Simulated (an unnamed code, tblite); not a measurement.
# The cluster In3N4−: which spin state is lowest, part 3 of 3

Aim: set other spin states of the cluster In3N4− against its singlet, on many levels of theory.

unnamed code, Gaussian basis; as each input shows. Earlier steps stand in the parts before.

## (22) Quintet, CAM-B3LYP-D4/def2-TZVPD

File in.yaml:

```yaml
crystal:
  periodic: [false, false, false]
  atoms:
    - {symbol: In, position_ang: [-0.260353, -1.771571, 2.252831]}
    - {symbol: In, position_ang: [-1.495920, 0.040341, -2.463464]}
    - {symbol: In, position_ang: [1.868645, 1.853122, 0.229309]}
    - {symbol: N, position_ang: [-0.003822, -0.007317, -0.002248]}
    - {symbol: N, position_ang: [-0.071336, 1.020143, -0.824022]}
    - {symbol: N, position_ang: [0.916491, -0.190491, 0.922400]}
    - {symbol: N, position_ang: [-0.953696, -0.944226, -0.114804]}
basis:
  gaussian: {orbitals: def2-TZVPD, initial_orbitals: start.molden}
total_charge: -1
magnetization: {spin_polarized: true, initial_magnetization: 4}
hamiltonian: {xc: {name: CAM-B3LYP}, dispersion: d4}
scf: {omitted_lower_state_checks: [starts]}
output: {orbitals: {seedname: orbitals}}
```

The run is started by

```console
> dft run in.yaml --threads 4 --pin off --events-out ev --progress --plain --max-ram 8704MiB
```

Output, cut to the lines that bear on the results:

```text
Functional definition: CAM-B3LYP
  name "CAM-B3LYP"
  cite "Yanai, Tew & Handy, Chem. Phys. Lett. 393, 51 (2004) doi:10.1016/j.cplett.2004.06.011"
  cite "Iikura, Tsuneda, Yanai & Hirao, J. Chem. Phys. 115, 3540 (2001) doi:10.1063/1.1383587"
  cite "Becke, Phys. Rev. A 38, 3098 (1988) doi:10.1103/PhysRevA.38.3098"
  cite "Lee, Yang & Parr, Phys. Rev. B 37, 785 (1988) doi:10.1103/PhysRevB.37.785"
[...]
2234 factors; their error is unknown
626 factors; integrals over basis functions are off by at most 3.1e-5 eV
[...]
mean field -21475.68823864 eV, -789.2169860259 hartree, gradient 8.6e-6 eV, S^2 6.042725; 0 other end points of the search recorded, 0 dependent functions left out
reference -21475.68834878 eV, -789.2169900734 hartree; 48, 44 occupied and 268, 272 virtual orbitals, 2234 factors
Total energy: -21476.08643120 eV, -789.2316193324 hartree
Checks for a lower state left out: starts
```

Run time: 64 s. Hardware: 4 threads of Arm Neoverse V2, shared host; peak memory 3.4 GiB.

Report: HOMO -0.05 eV, LUMO 0.41 eV (over both spins); ⟨S²⟩ 6.043 (pure: 6.00).

## (23) Quintet, MP2/def2-TZVPD

Edit in.yaml of step 22 so:

```diff
@@ -14,3 +14,3 @@
 magnetization: {spin_polarized: true, initial_magnetization: 4}
-hamiltonian: {xc: {name: CAM-B3LYP}, dispersion: d4}
+correlation: {method: mp2}
 scf: {omitted_lower_state_checks: [starts]}
```

The command is unchanged.

Output, cut to the lines that bear on the results:

```text
Functional definition: HF
  name "HF"
  cite "Fock, Z. Phys. 61, 126 (1930) doi:10.1007/BF01340294"
  parent pbe
[...]
2507 factors; integrals over basis functions are off by at most 3.2e-4 eV
[...]
mean field -21371.62407306 eV, -785.3926984780 hartree, gradient 3.1e-6 eV, S^2 6.281378; 0 other end points of the search recorded, 0 dependent functions left out
16 core orbitals not correlated: weight in the atoms' cores, before any rotation towards them, 1.000 or more for the frozen orbitals, at most 0.000 for the correlated occupied ones
reference -21371.62407306 eV, -785.3926984780 hartree; 32, 28 occupied and 268, 272 virtual orbitals, 2507 factors
second order -41.51639520 eV of doubles, -0.00000000 eV of singles
Total energy: -21413.14046826 eV, -786.9183978608 hartree
Checks for a lower state left out: starts
```

Wall time 37 s (4 threads of Arm Neoverse V2, shared host); peak memory 1.9 GiB.

Hartree-Fock HOMO -0.83 eV, LUMO 2.52 eV (over both spins); ⟨S²⟩ 6.281 (pure: 6.00). Doubts: spin contamination.

## (24) Quintet less singlet

The singlet's energies are those of its earlier runs, whose logs aren't repeated here.

| level | quintet less singlet (eV) | time |
| --- | --- | --- |
| GFN1-xTB | +5.403 | – |
| GFN2-xTB | +7.475 | – |
| HF/def2-TZVPD† | +2.748 |  |
| PBE-D4/def2-TZVPD | +4.164 | 20 s |
| r2SCAN-D4/def2-TZVPD | +4.179 | 43 s |
| PBE0-D4/def2-TZVPD | +4.370 | 49 s |
| CAM-B3LYP-D4/def2-TZVPD | +4.678 | 76 s |
| PBE-QIDH/def2-TZVPD | +5.304 | 77 s |
| MP2/def2-TZVPD† | +7.144 | 49 s |

Times add the two runs. † marks a level with a doubtful state (flagged, unstable, out of aufbau order, or strongly spin-contaminated); such levels are left out of the summary. Tight binding without a spin term can't rank spin states.

## (25) Broken-symmetry singlet at the fixed geometry, first pass, PBE0-D4/def2-SVP

File in.yaml:

```yaml
crystal:
  periodic: [false, false, false]
  atoms:
    - {symbol: In, position_ang: [-0.310665, -1.818808, 1.921143]}
    - {symbol: In, position_ang: [-1.570693, -0.053098, -2.150900]}
    - {symbol: In, position_ang: [1.887783, 1.865839, 0.225348]}
    - {symbol: N, position_ang: [-0.001456, 0.001412, 0.000976]}
    - {symbol: N, position_ang: [0.154266, 0.907141, -0.957206]}
    - {symbol: N, position_ang: [0.782275, 0.026959, 1.072469]}
    - {symbol: N, position_ang: [-0.941501, -0.929445, -0.111829]}
basis:
  gaussian: {orbitals: def2-SVP}
total_charge: -1
magnetization: {spin_polarized: true, initial_magnetization: 0}
hamiltonian: {xc: pbe0, dispersion: d4}
output: {orbitals: {seedname: orbitals}}
```

Launched as before.

Output, cut to the lines that bear on the results:

```text
Functional definition: PBE0
  name "PBE0"
  cite "Adamo & Barone, J. Chem. Phys. 110, 6158 (1999) doi:10.1063/1.478522"
  cite "Perdew, Burke & Ernzerhof, Phys. Rev. Lett. 77, 3865 (1996) doi:10.1103/PhysRevLett.77.3865"
  parent pbe
[...]
1589 factors; integrals over basis functions are off by at most 8.8e-4 eV
[...]
mean field -21470.87805368 eV, -789.0402149889 hartree, gradient 2.2e-5 eV, S^2 0.000000; 0 other end points of the search recorded, 0 dependent functions left out
reference -21470.87808302 eV, -789.0402160672 hartree; 46, 46 occupied and 88, 88 virtual orbitals, 1589 factors
Total energy: -21471.23120642 eV, -789.0531931127 hartree
```

Run time: 4.1 s. Hardware: 4 threads of Arm Neoverse V2, shared host; peak memory 0.71 GiB.

From the report: HOMO -1.55 eV, LUMO 1.92 eV (over both spins); ⟨S²⟩ 0.000 (pure: 0.00).

## (26) Broken-symmetry singlet at the fixed geometry, PBE0-D4/def2-TZVPD

Edit in.yaml of step 25 so:

```diff
@@ -11,3 +11,3 @@
 basis:
-  gaussian: {orbitals: def2-SVP}
+  gaussian: {orbitals: def2-TZVPD, initial_orbitals: start.molden}
 total_charge: -1
@@ -15,2 +15,3 @@
 hamiltonian: {xc: pbe0, dispersion: d4}
+scf: {omitted_lower_state_checks: [starts]}
 output: {orbitals: {seedname: orbitals}}
```

Same command.

Output, cut to the lines that bear on the results:

```text
Functional definition: PBE0
  name "PBE0"
  cite "Adamo & Barone, J. Chem. Phys. 110, 6158 (1999) doi:10.1063/1.478522"
  cite "Perdew, Burke & Ernzerhof, Phys. Rev. Lett. 77, 3865 (1996) doi:10.1103/PhysRevLett.77.3865"
  parent pbe
[...]
2255 factors; their error is unknown
[...]
mean field -21478.22686007 eV, -789.3102786426 hartree, gradient 3.4e-5 eV, S^2 0.000000; 0 other end points of the search recorded, 0 dependent functions left out
reference -21478.22689657 eV, -789.3102799839 hartree; 46, 46 occupied and 270, 270 virtual orbitals, 2255 factors
Total energy: -21478.58001997 eV, -789.3232570294 hartree
Checks for a lower state left out: starts
```

Wall time 22 s (4 threads of Arm Neoverse V2, shared host); peak memory 2.2 GiB.

From the report: HOMO -1.62 eV, LUMO 1.75 eV (over both spins); ⟨S²⟩ 0.000 (pure: 0.00).

## (27) Broken-symmetry singlet at the fixed geometry, PBE-D4/def2-TZVPD

Edit in.yaml of step 26 so:

```diff
@@ -14,3 +14,3 @@
 magnetization: {spin_polarized: true, initial_magnetization: 0}
-hamiltonian: {xc: pbe0, dispersion: d4}
+hamiltonian: {xc: pbe, dispersion: d4}
 scf: {omitted_lower_state_checks: [starts]}
```

Same command.

Output, cut to the lines that bear on the results:

```text
Functional definition: PBE
  name "PBE"
  cite "Perdew, Burke & Ernzerhof, Phys. Rev. Lett. 77, 3865 (1996) doi:10.1103/PhysRevLett.77.3865"
  parent pbe
[...]
2009 factors; their error is unknown
[...]
mean field -21479.43005947 eV, -789.3544954049 hartree, gradient 2.1e-5 eV, S^2 0.000000; 0 other end points of the search recorded, 0 dependent functions left out
reference -21479.43010632 eV, -789.3544971265 hartree; 46, 46 occupied and 270, 270 virtual orbitals, 2009 factors
Total energy: -21479.83979630 eV, -789.3695529558 hartree
Checks for a lower state left out: starts
```

Wall time 9.5 s (4 threads of Arm Neoverse V2, shared host); peak memory 0.77 GiB.

Report: HOMO -0.80 eV, LUMO 1.12 eV (over both spins); ⟨S²⟩ 0.000 (pure: 0.00).

## (28) Broken-symmetry singlet at the fixed geometry, r2SCAN-D4/def2-TZVPD

Edit in.yaml of step 27 so:

```diff
@@ -14,3 +14,3 @@
 magnetization: {spin_polarized: true, initial_magnetization: 0}
-hamiltonian: {xc: pbe, dispersion: d4}
+hamiltonian: {xc: r2scan, dispersion: d4}
 scf: {omitted_lower_state_checks: [starts]}
```

Launched as before.

Output, cut to the lines that bear on the results:

```text
Functional definition: r2SCAN
  name "r2SCAN"
  cite "Furness, Kaplan, Ning, Perdew & Sun, J. Phys. Chem. Lett. 11, 8208 (2020) doi:10.1021/acs.jpclett.0c02405"
  cite "Furness, Kaplan, Ning, Perdew & Sun, J. Phys. Chem. Lett. 11, 9248 (2020) doi:10.1021/acs.jpclett.0c03077"
  parent r2scan
[...]
2009 factors; their error is unknown
[...]
mean field -21487.96718581 eV, -789.6682290111 hartree, gradient 1.6e-5 eV, S^2 0.000000; 0 other end points of the search recorded, 0 dependent functions left out
reference -21487.96723677 eV, -789.6682308841 hartree; 46, 46 occupied and 270, 270 virtual orbitals, 2009 factors
Total energy: -21488.05338410 eV, -789.6713967401 hartree
Checks for a lower state left out: starts
```

Wall time 22 s (4 threads of Arm Neoverse V2, shared host); peak memory 0.88 GiB.

From the report: HOMO -0.97 eV, LUMO 1.27 eV (over both spins); ⟨S²⟩ 0.000 (pure: 0.00).

## (29) Broken-symmetry singlet less singlet

The singlet's energies are those of its earlier runs, whose logs aren't repeated here.

| level | broken-symmetry singlet less singlet (eV) | time |
| --- | --- | --- |
| PBE-D4/def2-TZVPD | 0.000 | 14 s |
| r2SCAN-D4/def2-TZVPD | 0.000 | 33 s |
| PBE0-D4/def2-TZVPD | 0.000 | 34 s |

Times add the two runs; a level without a time comes out of a correlated run.

## (30) Summary of results

This closing draws on all 3 parts.

| quantity | value |
| --- | --- |
| triplet less singlet, functionals in def2-TZVPD | +1.711 (PBE-D4) to +1.979 eV (CAM-B3LYP-D4) |
| quintet less singlet, functionals in def2-TZVPD | +4.164 (PBE-D4) to +5.304 eV (PBE-QIDH) |
| broken-symmetry singlet | falls back to the closed shell |

All functionals put the triplet above the singlet, over a spread of 0.267 eV. The checks for a lower triplet were left out, so another state of that spin may lie lower. All functionals put the quintet above the singlet, over a spread of 1.140 eV. The checks for a lower quintet were left out, so another state of that spin may lie lower. Letting the spins differ gains next to nothing: the closed shell holds on the levels tried. These are electronic energies, without zero-point motion, entropy or surroundings.
